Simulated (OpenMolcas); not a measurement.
# Pa³⁺ among point charges: CASSCF and CASPT2 levels and susceptibility, part 2 of 2

Aim: the splitting of the states of Pa³⁺ in the field of 6 point charges, its lowest levels with spin-orbit coupling and its magnetic susceptibility.

OpenMolcas 26.06; ANO-RCC-VDZP, DKH2, active space 2 electrons in 7 orbitals (5f), orbitals: highest spin of each parity. Surroundings: 6 point charges of -1.5 e arranged as a trigonal antiprism (D3d), 2.84 Å from the ion, with a polar angle of 51.5° against the regular 54.74°. Earlier steps stand in the parts before.

## 6. CASPT2: IPEA 0.25, imaginary shift 0.1 (closed shells correlated: 6s 6p)

Input file a.inp:

```
>>> COPY JOB001 $Project.JobIph
&CASPT2
Multistate=21 1 2 3 4 5 6 7 8 9 10 11 12 13 14 15 16 17 18 19 20 21
NoMult
Frozen=20 19
IPEA=0.25
Imaginary=0.1
MaxIter=60
WThr=0.0 0.3 0.05
PrWF=0.5
NoMix
>>> COPY JOB002 $Project.JobIph
&CASPT2
Multistate=28 1 2 3 4 5 6 7 8 9 10 11 12 13 14 15 16 17 18 19 20 21 22
23 24 25 26 27 28
NoMult
Frozen=20 19
IPEA=0.25
Imaginary=0.1
MaxIter=60
WThr=0.0 0.3 0.05
PrWF=0.5
NoMix
```

Log, cut to the lines that bear on the results:

```text
[...]
      Active orbitals                            0   7
[...]
      E2 (Variational):          -0.1962268130
      Total energy:          -27181.7273533956
[...]
::    CASPT2 Root  1     Total energy: -27181.72735340
::    CASPT2 Root  2     Total energy: -27181.72714305
[...]
::    CASPT2 Root 25     Total energy: -27181.64980835
::    CASPT2 Root 26     Total energy: -27181.65012510
::    CASPT2 Root 27     Total energy: -27181.65107131
::    CASPT2 Root 28     Total energy: -27181.57350781
```

This run: 14 s of run time, 1 thread, shared host.

SS-CASPT2: lowest energy less the reference's lowest, -0.1961 hartree; reference weights 0.861 to 0.939.

Spin-free states, with their symmetry labels:

```
  state  degeneracy  E (cm-1)  free-ion L (%)
     3E           2         0         H (100)
    3A2           1       206          H (97)
     3E           2       312          H (99)
     3E           2       770          H (95)
    3A1           1       789          H (98)
     3E           2      1498          H (98)
    3A2           1      1548          H (97)
    3A2           1      3569          F (96)
    3A2           1      3661          F (98)
     3E           2      4006          F (94)
    3A1           1      4011          F (98)
     1E           2      4095          G (99)
     3E           2      4113          F (98)
     1E           2      4275          G (99)
    1A2           1      4341          G (99)
    1A1           1      4450          G (98)
    1A1           1      5101          G (99)
     1E           2      5354          G (99)
    1A1           1      9846          D (98)
     1E           2     10358          D (97)
     1E           2     11134          D (95)
    3A2           1     14040          P (99)
singlet           2     14248          I (99)
     1E           2     14569          I (97)
```

With spin-orbit coupling:

```
E (cm-1)  Degeneracy  Label  2S+1     J  abs mJ (%)               g
       0           1     A1     3  3.99      3 (89)                
     130           2      E     3  4.00      4 (89)  0.00 0.00 5.99
     220           1     A2     3  4.00     3 (100)                
     500           2      E     3  3.98      2 (94)  0.00 0.00 2.75
    1050           2      E     3  3.98      1 (87)  0.00 0.00 1.63
    1320           1     A1     3  3.99      0 (89)                
    4580           1     A1     3  2.49      0 (89)                
    4680           2      E     3  2.76      2 (78)  0.00 0.00 3.58
    4880           2      E     3  2.61      1 (81)  0.00 0.00 1.43
    5170           2      E     3  4.86      4 (81)  0.00 0.00 6.81
    5280           2      E     3  4.59      5 (78)  0.00 0.00 8.54
    5380           1     A2     3  4.97      3 (89)                
    5450           1     A1     3  4.73      3 (88)                
    5890           2      E     3  4.88      2 (89)  0.00 0.00 3.83
    6100           2      E     3  4.88      1 (90)  0.00 0.00 2.35
    6340           1     A2     3  4.96      0 (87)                
    8210           2      E     3  4.02      4 (72)  0.00 0.00 6.72
    8320           1     A2     3  4.14      3 (88)                
    8330           1     A1     3  4.21      3 (84)                
    8490           1     A1     3  3.25      3 (93)                
    8550           2      E     3  4.06      2 (91)  0.00 0.00 3.44
    8680           2      E     3  3.18      1 (82)  0.00 0.00 1.94
    8840           2      E     3  3.23      2 (83)  0.00 0.00 2.94
    8850           1     A2     3  3.29      3 (98)
```

Powder χT (cm³ K/mol): 0.02 at 2 K, 0.05 at 5 K, 0.11 at 10 K, 0.21 at 20 K, 0.56 at 50 K, 1.03 at 100 K, 1.26 at 150 K, 1.38 at 200 K, 1.45 at 250 K, 1.49 at 300 K.

## 7. The methods side by side

A. CASSCF
B. SS-CASPT2, IPEA 0.25, imaginary shift 0.1 (closed shells correlated: 6s 6p)

```
method  ground state  first state of that spin (cm-1)  first gap with spin-orbit (cm-1)  χT at 300 K
     A            3E                        3A2 149.3                             169.0         1.47
     B            3E                        3A2 206.3                             134.0         1.49
```

## 8. Outcome

The summary covers parts 1 to 2.

| quantity | value |
| --- | --- |
| method | SS-CASPT2, IPEA 0.25, imaginary shift 0.1 (closed shells correlated: 6s 6p) |
| spin-free ground state | 3E, 2-fold in its orbital part |
| first state of the same spin within the active space | 3A2 at 206 cm⁻¹ |
| lowest level | 1-fold A1 |
| next level | 134.0 cm⁻¹ |
| χT at 300 K | 1.49 cm³ K/mol |
| effective moment at 300 K | 3.46 μB |

Cost by method:

```
                                              method  time of its own steps  time with the reference
                                           A. CASSCF                  9.8 s                    9.8 s
B. SS-CASPT2, IPEA 0.25, imaginary shift 0.1, +6s 6p                   14 s                     24 s
```

Times are of one thread on a shared host.

What this shows: The spin-free ground state (3E) comes to 100 % from free-ion H terms and keeps the highest spin of the shell. The singlets rest on orbitals optimised for another spin in at least one step, which raises them against the optimised states. CASPT2 does not keep the components of a term degenerate, and the means are used. This is an electrostatic model: the charges have no orbitals.

Of two timed runs behind this, the shorter took 9.8 s of wall time and the longer 14 s, on one thread (processor not recorded). Launch command: `OMP_NUM_THREADS=1 MOLCAS_MEM=2252 MOLCAS_PROJECT=a pymolcas a.inp > a.log`.
